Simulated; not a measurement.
# SnO2: a line through an energy map, part 2 of 2

One line of a two-coordinate grid on SnO₂ (I4/m, No. 87; 12 atoms in the cell): lattice constant a (and b) is varied, at lattice constant c = 2.793 Å.

DFT LDA, scalar-relativistic, plane waves, PAW. The steps go on from the part before.

### 7 Point (11.32 Å, 2.793 Å)

The input, input.yaml:

```yaml
crystal:
  lattice:
    - [-5.6586, 5.6586, 1.39655]
    - [5.6586, -5.6586, 1.39655]
    - [5.6586, 5.6586, -1.39655]
  atoms:
    - { symbol: Sn, position: [0.3492364739, 0.1657776777, 0.5150141516] }
    - { symbol: Sn, position: [0.8342223223, 0.3492364739, 0.1834587963] }
    - { symbol: Sn, position: [0.1657776777, 0.6507635261, 0.8165412037] }
    - { symbol: Sn, position: [0.6507635261, 0.8342223223, 0.4849858484] }
    - { symbol: O, position: [0.1598071627, 0.4589293127, 0.6187364754] }
    - { symbol: O, position: [0.5410706873, 0.1598071627, 0.70087785] }
    - { symbol: O, position: [0.4589293127, 0.8401928373, 0.29912215] }
    - { symbol: O, position: [0.8401928373, 0.5410706873, 0.3812635246] }
    - { symbol: O, position: [0.8438354672, 0.7905350342, 0.6343705014] }
    - { symbol: O, position: [0.2094649658, 0.8438354672, 0.053300433] }
    - { symbol: O, position: [0.1561645328, 0.2094649658, 0.3656294986] }
    - { symbol: O, position: [0.7905350342, 0.1561645328, 0.946699567] }
basis:
  ecutwfc: 520.0
kpoints:
  mp_grid: { grid: [10, 10, 10] }
hamiltonian:
  xc: lda
  pseudopotentials: { kind: paw, paw: { folder: soft_1 } }
scf:
  occupations: { method: gaussian, width: 0.05 }
output:
  forces: true
  stress: true
  eigenvalues: true
  write_density: true
  write_potential: true
  elf: true
  volumetric_format: npy
```

Run with:

```console
$ dft run input.yaml --threads 4 --pin off --max-ram 8192MiB --backend cpu --events-out ev --progress --plain --runs-dir out
```

What it wrote:

```text
Warning: <dir> the record states the generating functional pbe (its physics header spells it `PBE`), which answers neither for hamiltonian.xc's functional nor for the lda family's — results may be inconsistent (PPs are generated against a specific XC)
Warning: <dir> the record states the generating functional pbe (its physics header spells it `PBE`), which answers neither for hamiltonian.xc's functional nor for the lda family's — results may be inconsistent (PPs are generated against a specific XC)
Warning: RAYON_NUM_THREADS=4 ignored (pool sized by the plan → 4); use --threads N
basis.fft_grid_basis auto: the FFT boxes are laid along the combinations [[1, 1, 0], [0, 1, 0], [0, 0, 1]] of the cell's own vectors, 2.793, 8.123 and 8.123 Å long. The dense box has 24×64×64 points. Along the cell's own vectors, as sized, it would have 64×64×64, 2.67 times as many. Of the 8 symmetry operations that the crystal satisfies within crystal.symmetry.tolerance (time reversal apart; of a slab, those that keep its plane) the dense box along the cell's own vectors carries 8, and the one as laid loses 6 of those. basis.fft_grid_basis: typed keeps the cell's own vectors: state it where this run's energies or levels are differenced outside the engine with another run's, or held beside a run that keeps those vectors. Those combinations have planes normal to reciprocal vector 3, as the cell's own vectors have. Each planar average written beside output.write_density, output.write_potential has a row for each plane of the box: 64. The volumetric files lie along those combinations, not along the cell's own vectors: a cube or XSF file states them, and fields.json those of NumPy files.
Engine: dft, x86_64-unknown-linux-gnu
Pseudopotentials: kind: paw
Pseudopotential: Sn, paw, valence charge 14, recommended cutoff 420 eV (normal), <dir>
Pseudopotential: O, paw, valence charge 6, recommended cutoff 420 eV (normal), <dir>
Functional definition: SPW92
  exchange = slater_x
  correlation = pw_c
Crystal: 12 atoms, lattice volume = 178.869 Å³
Basis set: ecut = 520 eV, 4869 PW (Γ), FFT grids on a1+a2, a2, a3
Bands: 64, of which v1, the nominal top of the filled ones, is band 52 counted from 1 (51 counted from 0)
Symmetry: 8 space group operations
Space group: I4/m (ITA 87), of the structure as read, at distance tolerance 5.6e-5 Å
k-points: 144 of 1000
Non-local potential: Sn, projectors of the file, l = 0: 2, l = 1: 2, l = 2: 2, l = 3: 1
Non-local potential: O, projectors of the file, l = 0: 2, l = 1: 2, l = 2: 1
PAW form: soft (Blöchl's): semilocal exchange-correlation on the pseudo side does not see the compensation charge
PAW frozen core: Sn, regenerated for the run's functional, and the local potential with it (the file was generated under x = pbe(κ = 0.804, μ = 0.2195149727645171), c = pbe(β = 0.06672455060314922))
PAW frozen core: O, regenerated for the run's functional, and the local potential with it (the file was generated under x = pbe(κ = 0.804, μ = 0.2195149727645171), c = pbe(β = 0.06672455060314922))
PAW one-centre angular grid: Sn, 590 points (default); XC on 64 Gauss nodes
PAW one-centre angular grid: O, 110 points (default); XC on 64 Gauss nodes
Initial density: superposition of atomic densities (chi_scale 0.1, normalization cell, long waves kept (reshape's long-wave potential 0.33 eV rms))
Initial wavefunctions: pseudopotential atomic-orbital guess
Functional: x = slater, c = lda
SCF iter   1: F=—  HF=-27958.513046 eV  |F-HF|=—  |Δ(HF+E_count)|=         —  Δρ=5.98e-2  dr2=5.23e0  ethr=3.10e-3  ⟨swp⟩=6.9  Hψ=40517  notcnv=0  defer=100
preconditioner: auto → Resta (q_TF=auto, 2.493 Å⁻¹)  ε∞=3.0  [insulator: Δε(μ)=2.570 eV  Ē_g=19.782 eV  σ=0.050 eV  W_gap=1.00  n_scr=44 (ndim 8)  ℏωp=28.3 eV  f_vac=0.199  D(μ)=0.00/eV (n_scr^D=0)  ε∞_Penn≈3.0]
SCF iter   2: F=—  HF=-27957.211604 eV  |F-HF|=—  |Δ(HF+E_count)|=    1.30e0  Δρ=2.91e-2  dr2=1.03e0  ethr=3.10e-3  ⟨swp⟩=3.1  Hψ=18959  notcnv=0  defer=944
SCF iter   3: F=—  HF=-27956.932066 eV  |F-HF|=—  |Δ(HF+E_count)|=   2.80e-1  Δρ=9.38e-3  dr2=1.76e-1  ethr=9.89e-4  ⟨swp⟩=3.3  Hψ=16392  notcnv=0  defer=944
SCF iter   4: F=—  HF=-27956.886454 eV  |F-HF|=—  |Δ(HF+E_count)|=   4.56e-2  Δρ=2.50e-3  dr2=1.08e-2  ethr=1.69e-4  ⟨swp⟩=2.0  Hψ=12891  notcnv=0  defer=944
SCF iter   5: F=—  HF=-27956.887437 eV  |F-HF|=—  |Δ(HF+E_count)|=   9.83e-4  Δρ=1.25e-3  dr2=3.13e-3  ethr=1.04e-5  ⟨swp⟩=2.0  Hψ=13071  notcnv=0  defer=940
SCF iter   6: F=—  HF=-27956.887897 eV  |F-HF|=—  |Δ(HF+E_count)|=   4.60e-4  Δρ=6.21e-4  dr2=8.84e-4  ethr=3.01e-6  ⟨swp⟩=2.1  Hψ=12682  notcnv=0  defer=933
SCF iter   7: F=—  HF=-27956.888272 eV  |F-HF|=—  |Δ(HF+E_count)|=   3.75e-4  Δρ=1.27e-4  dr2=8.36e-5  ethr=8.50e-7  ⟨swp⟩=2.0  Hψ=11755  notcnv=0  defer=933
SCF iter   8: F=—  HF=-27956.888597 eV  |F-HF|=—  |Δ(HF+E_count)|=   3.25e-4  Δρ=3.34e-5  dr2=7.01e-6  ethr=8.04e-8  ⟨swp⟩=2.0  Hψ=11566  notcnv=0  defer=933
SCF iter   9: F=—  HF=-27956.888620 eV  |F-HF|=—  |Δ(HF+E_count)|=   2.23e-5  Δρ=8.95e-6  dr2=2.82e-7  ethr=6.74e-9  ⟨swp⟩=2.3  Hψ=12193  notcnv=0  defer=933
SCF iter  10: F=-27956.888621 eV  HF=-27956.888621 eV  |F-HF|=3.18e-8  |Δ(HF+E_count)|=   1.07e-6  Δρ=2.17e-6  dr2=1.01e-8  ethr=9.62e-11  ⟨swp⟩=23.5  Hψ=92496  notcnv=0
SCF 1 converged in 10 iterations: F = -27956.888621 eV  dr2 = 1.01e-8
SCF converged after 10 iterations
Free energy (F): -27956.888621 eV
Harris-Foulkes:  -27956.888621 eV  (|F-HF|=3.18e-8)
Internal energy: -27956.888621 eV  (E = F + TS)
E sigma→0 (E₀):  -27956.888621 eV
Fermi energy:    6.371939 eV
--- Per-component energies (eV) ---
  E_band       = -641.889223
  E_kinetic    = 2040.017088
  E_local      = -12060.296802  (includes V_loc(G=0)·N_el)
  E_nonlocal   = 1040.194261
  E_hartree    = 5534.333149
  E_xc         = -1062.980792
  E_vxc        = -1049.837472  (∫ρ·V_xc dr)
  E_paw        = -18133.781457  (= ΣΔE_a)
  E_vpaw       = -1680.633140  (= ΣTr[D̂ρ^β])
  E_aug_tail   = 0.002099  (compensation charges beyond the density's cutoff)
  E_ewald      = -5316.851102
  E_core_change = 2.474936  (= ΣΔE_core)
  E_smearing   = -0.000000  (= −TS)
  E_closure    = 0.000000  (closes the sum)
  Σ components = -27956.888621   (vs F -27956.888621, Δ=0.00e0)
--- Forces (eV/Å), atoms counted from 1 ---
  atom   1  Sn    -0.01474426     0.34773402    -0.00000000
  atom   2  Sn     0.34773402     0.01474426     0.00000000
  atom   3  Sn    -0.34773402    -0.01474426     0.00000000
  atom   4  Sn     0.01474426    -0.34773402     0.00000000
  atom   5  O      0.63094697     0.07177276    -0.00000000
  atom   6  O      0.07177276    -0.63094697     0.00000000
  atom   7  O     -0.07177276     0.63094697     0.00000000
  atom   8  O     -0.63094697    -0.07177276     0.00000000
  atom   9  O      0.13530455    -0.21373607     0.00000000
  atom  10  O     -0.21373607    -0.13530455     0.00000000
  atom  11  O     -0.13530455     0.21373607     0.00000000
  atom  12  O      0.21373607     0.13530455    -0.00000000
  max |Σ_I F_I| component: 2.78e-17 eV/Å
--- Stress (GPa, compression-positive) ---
       -5.229193      -0.000000       0.000000
        0.000000      -5.229193       0.000000
        0.000000       0.000000      37.905439
  P = ⅓ Tr σ = 9.1490 GPa (91.490 kbar)
--- Band table (eV; the first three rows and the last of 144) ---
  k-point 0: bands = ["-15.6575", "-15.6575", "-15.5501", "-15.3338", "-14.5760", "-14.5760", "-14.5478", "-14.4497", "-14.4318", "-14.4318", "-14.4179", "-14.4012", "-14.3939", "-14.3560", "-14.2807", "-14.2807", "-14.2438", "-14.2374", "-14.2372", "-14.2372", "-13.1096", "-12.4778", "-12.0461", "-12.0461", "-11.8165", "-10.8942", "-10.4209", "-10.4209", "-1.8341", "-1.3690", "-1.3690", "0.2872", "1.3092", "1.9375", "1.9375", "2.0394", "2.9665", "3.2884", "3.3673", "3.3673", "3.4989", "3.5594", "4.0893", "4.0893", "4.1109", "4.7445", "4.8675", "4.8675", "4.9986", "4.9986", "5.1800", "5.2562", "7.4865", "10.2891", "10.2891", "10.7631", "12.7453", "12.7453", "13.3127", "14.0216", "14.2228", "14.6495", "14.9865", "14.9865"]
  k-point 1: bands = ["-15.6631", "-15.6576", "-15.5406", "-15.3371", "-14.5795", "-14.5761", "-14.5416", "-14.4489", "-14.4318", "-14.4318", "-14.4186", "-14.4011", "-14.3940", "-14.3604", "-14.2807", "-14.2806", "-14.2437", "-14.2376", "-14.2372", "-14.2372", "-13.1019", "-12.5002", "-12.0511", "-12.0289", "-11.7980", "-10.9352", "-10.4175", "-10.3965", "-1.9316", "-1.3861", "-1.2374", "0.3078", "1.2753", "1.7841", "1.9855", "2.1465", "2.9866", "3.2888", "3.3406", "3.3673", "3.5350", "3.5571", "4.0560", "4.0940", "4.1012", "4.6890", "4.8684", "4.8998", "4.9970", "4.9986", "5.1831", "5.2550", "7.5418", "10.1361", "10.3211", "10.8879", "12.7045", "12.7279", "13.3422", "14.0056", "14.2167", "14.6154", "14.8960", "14.9837"]
  k-point 2: bands = ["-15.6752", "-15.6579", "-15.5177", "-15.3468", "-14.5856", "-14.5763", "-14.5276", "-14.4467", "-14.4319", "-14.4318", "-14.4207", "-14.4005", "-14.3946", "-14.3729", "-14.2808", "-14.2805", "-14.2432", "-14.2380", "-14.2372", "-14.2371", "-13.0792", "-12.5588", "-12.0600", "-11.9802", "-11.7560", "-11.0336", "-10.4084", "-10.3449", "-2.0896", "-1.4295", "-0.9817", "0.3610", "1.1949", "1.5581", "2.1025", "2.2512", "3.0301", "3.2925", "3.2969", "3.3673", "3.5547", "3.6061", "3.9651", "4.0728", "4.1087", "4.5811", "4.8707", "4.9442", "4.9931", "4.9986", "5.1912", "5.2514", "7.6960", "9.8489", "10.4075", "11.0926", "12.6137", "12.6782", "13.3852", "13.9652", "14.2122", "14.5525", "14.8234", "14.9705"]
  k-point 143: bands = ["-15.7605", "-15.5346", "-15.4494", "-15.4494", "-14.6135", "-14.5083", "-14.4872", "-14.4872", "-14.4377", "-14.4298", "-14.4298", "-14.4259", "-14.3975", "-14.3975", "-14.2876", "-14.2740", "-14.2568", "-14.2406", "-14.2406", "-14.2191", "-12.6910", "-12.6851", "-12.6851", "-11.5569", "-11.4399", "-11.4399", "-10.5461", "-10.1277", "-2.6288", "-0.7476", "-0.7476", "-0.1568", "1.6123", "1.6123", "2.1672", "2.2835", "2.9131", "3.0997", "3.3016", "3.3016", "3.6454", "3.7964", "3.7964", "3.9538", "4.0910", "4.0910", "4.8485", "4.9704", "5.0069", "5.0085", "5.2297", "5.2297", "9.2938", "9.3478", "9.3478", "11.7296", "12.5214", "12.6952", "13.4949", "13.4949", "13.8839", "14.1724", "15.0928", "15.0928"]
```

It took 33 s on 4 threads of AMD EPYC 7R43 (Zen 3), shared host; peak memory 1.7 GiB.

The maps below are laid out on this run's own conventional cell (a, b, c = 11.317, 11.317, 2.793 Å).

Density in a lattice plane of the grid's cell (edges 11.32 and 11.32 Å, at 0.000 of the third edge), which holds Sn and O.

Ten even steps from ' ' (0.00 e/Å³) to '@' (12.12 e/Å³):
```
                                                
                ....      ..          ..        
        ..    ::%%##..  ::**::      ::**::      
      ==**..  ..++==    ..--..      ..::..      
      ..::                                      
                                      ..--..    
                                      ==@@++    
        ..                            ..--..    
      --**::                                    
      ..::                              ::..    
                                      ::**--    
      ..--..                            ..      
      ++@@==                                    
      ..--..                                    
                                        ::..    
        ..::..      ..--..    ==++..  ..**==    
        ::**::      ::**::  ..##%%::    ..      
          ..          ..      ....              
                                                
                                                
```
Columns run along the first of these edges and rows up along the second, over one cell in 24 and 20 even steps from the bottom left corner. Atoms in the plane (fractional): Sn at (0.17, 0.35), Sn at (0.35, 0.83), Sn at (0.65, 0.17), Sn at (0.83, 0.65), O at (0.46, 0.16), O at (0.16, 0.54), O at (0.84, 0.46), O at (0.54, 0.84), O at (0.79, 0.84), O at (0.84, 0.21), O at (0.21, 0.16), O at (0.16, 0.79).

ELF in the same plane.

Ten even steps from ' ' (0.00) to '@' (0.85):
```
                ....    ::--..      ..==++--    
  ..--++==....::..::..--@@@@%%--..--%%@@@@##::  
  --%%@@@@##::..    ::++@@==%%==..**%%==@@%%::  
  --@@@@++@@--::    ::==@@@@@@==..==%%@@@@++    
  ..**%%%%%%::..::::....++%%++..    ::--::..    
    ..====--              ..        ....  ....  
    ..::::..                      ..::      ::..
    ==##%%##--                      ..........  
  ::%%%%==@@##..                    ..::----..  
  ..##@@@@@@++                      ++@@@@@@##..
    ..----::..                    ..##@@==%%%%::
    ..........                      --##%%##==  
  ..::      ::..                      ..::::..  
    ....  ....        ..              --====..  
      ..::--::    ..++%%++....::::..::%%%%%%**..
      ++@@@@%%==..==@@@@@@==::    ::--@@++@@@@--
    ::%%@@==%%**..==%%==@@++::    ..::##@@@@%%--
    ::##@@@@%%--..--%%@@@@--..::..::....==++--..
      --++==..      ..--::    ....              
                                                
```
Columns run along the first of these edges and rows up along the second, over one cell in 24 and 20 even steps from the bottom left corner. Atoms in the plane (fractional): Sn at (0.17, 0.35), Sn at (0.35, 0.83), Sn at (0.65, 0.17), Sn at (0.83, 0.65), O at (0.46, 0.16), O at (0.16, 0.54), O at (0.84, 0.46), O at (0.54, 0.84), O at (0.79, 0.84), O at (0.84, 0.21), O at (0.21, 0.16), O at (0.16, 0.79).

Both are smooth fields of the valence electrons: close to the nuclei they are not physical.

The highest ELF values outside the cores: 0.88 beside O, off the lines to its neighbours, 0.7 Å from O; 0.83 in the shell around O, 0.7 Å from O.

That is 244 meV/atom from the zero.

### 8 Changing settings: basis.precision f64, occupations.width 0.01, eigensolver.kind davidson, ecutwfc left out

input.yaml: that of step 7 with these lines changed.

```diff
@@ -19,3 +19,3 @@
 basis:
-  ecutwfc: 520.0
+  precision: f64
 kpoints:
@@ -26,10 +26,7 @@
 scf:
-  occupations: { method: gaussian, width: 0.05 }
+  occupations: { method: gaussian, width: 0.01 }
+  eigensolver: { kind: davidson }
 output:
   forces: true
+  eigenvalues: true
   stress: true
-  eigenvalues: true
-  write_density: true
-  write_potential: true
-  elf: true
-  volumetric_format: npy
```

Run with:

```console
$ dft run input.yaml --threads 4 --pin off --max-ram 8192MiB --backend cpu --events-out ev --progress --plain --runs-dir out
```

What it wrote, shortened:

```text
Warning: <dir> the record states the generating functional pbe (its physics header spells it `PBE`), which answers neither for hamiltonian.xc's functional nor for the lda family's — results may be inconsistent (PPs are generated against a specific XC)
[...]
Warning: RAYON_NUM_THREADS=4 ignored (pool sized by the plan → 4); use --threads N
[...]
[... 4 set-up lines as earlier in the session ...]
[...]
Crystal: 12 atoms, lattice volume = 178.869 Å³
Basis set: ecut = 420 eV, 3509 PW (Γ), FFT grids on a1+a2, a2, a3
Bands: 64, of which v1, the nominal top of the filled ones, is band 52 counted from 1 (51 counted from 0)
[... 2 set-up lines as earlier in the session ...]
k-points: 144 of 1000
[...]
SCF iter   1: F=—  HF=-27958.318645 eV  |F-HF|=—  |Δ(HF+E_count)|=         —  Δρ=5.98e-2  dr2=5.18e0  ethr=1.00e-1  ⟨swp⟩=5.1  Hψ=26941  notcnv=0
[...]
SCF iter  12: F=-27956.846700 eV  HF=-27956.846700 eV  |F-HF|=1.46e-8  |Δ(HF+E_count)|=   2.99e-7  Δρ=5.73e-6  dr2=3.45e-8  ethr=1.94e-9  ⟨swp⟩=3.1  Hψ=21906  notcnv=0  defer=11
[...]
SCF converged after 12 iterations
Free energy (F): -27956.846700 eV
[...]
E sigma→0 (E₀):  -27956.846700 eV
Fermi energy:    6.370494 eV
[...]
--- Forces (eV/Å), atoms counted from 1 ---
  atom   1  Sn    -0.01463203     0.34747433    -0.00000000
  atom   2  Sn     0.34747433     0.01463203     0.00000000
  atom   3  Sn    -0.34747433    -0.01463203     0.00000000
  atom   4  Sn     0.01463203    -0.34747433     0.00000000
  atom   5  O      0.63178354     0.07073652    -0.00000000
  atom   6  O      0.07073652    -0.63178354     0.00000000
  atom   7  O     -0.07073652     0.63178354     0.00000000
  atom   8  O     -0.63178354    -0.07073652     0.00000000
[...]
--- Stress (GPa, compression-positive) ---
       -5.238703       0.000002       0.000000
       -0.000002      -5.238703      -0.000000
        0.000000      -0.000000      37.904957
  P = ⅓ Tr σ = 9.1425 GPa (91.425 kbar)
--- Band table (eV; the first three rows and the last of 144) ---
[...]
```

It took 42 s on 4 threads of AMD EPYC 7R43 (Zen 3), shared host; peak memory 1.2 GiB.

| run | ending | energy change | pressure (GPa) | gap (eV) | force (eV/Å) | cycles | time |
| --- | --- | --- | --- | --- | --- | --- | --- |
| step 7 | converged | 0 | 9.1 | 2.23 | 0.64 | 10 | 33 s |
| variant | converged | +3.5 meV/atom (σ→0) | 9.1 | 2.23 | 0.64 | 12 | 42 s |

Changing the arithmetic precision, smearing, solver and cutoff moves the energy by +3.5 meV/atom (σ→0 values). More than one kind of setting changed, and this run alone doesn't tell their shares apart.

### 9 The line in numbers

This closing draws on all 2 parts.

| lattice constant a (and b) (Å) | step | energy (meV/atom) | slope (meV/atom per Å) | pressure (GPa) | band gap on the k-mesh (eV) | largest force on an atom (eV/Å) |
| --- | --- | --- | --- | --- | --- | --- |
| 9.84 | 3 | 805 | −1040 | 88 | 4.98 | 5.79 |
| 10.21 | 4 | 498 | −639 | 59 | 4.22 | 3.96 |
| 10.58 | 5 | 321 | −331 | 37 | 3.50 | 2.45 |
| 10.95 | 6 | 244 | −94 | 21 | 2.83 | 1.30 |
| 11.32 | 7 | 244 | 86 | 9 | 2.23 | 0.64 |

Energies count from the relaxed crystal. Slopes come from the forces (and the stress, where the cell changes), not from differences of energies.

```csv
run,outcome
"step 8, run with basis.precision f64, occupations.width 0.01, eigensolver.kind davidson, ecutwfc left out (against step 7)",+3.5 meV/atom
```

The lowest point computed is at the end of the line, 11.32 Å, but the slope there points inward, so the minimum lies between it and the next point. The highest point computed, at 9.84 Å, lies 561 meV/atom above the lowest. This is one cut through a surface in two coordinates; the map's lowest point lies off it. With the other coordinates free, the energies away from the reference would be the same or lower.

These are semilocal Kohn-Sham gaps, which aren't the measured quantity. Such gaps usually fall short of the measured ones.
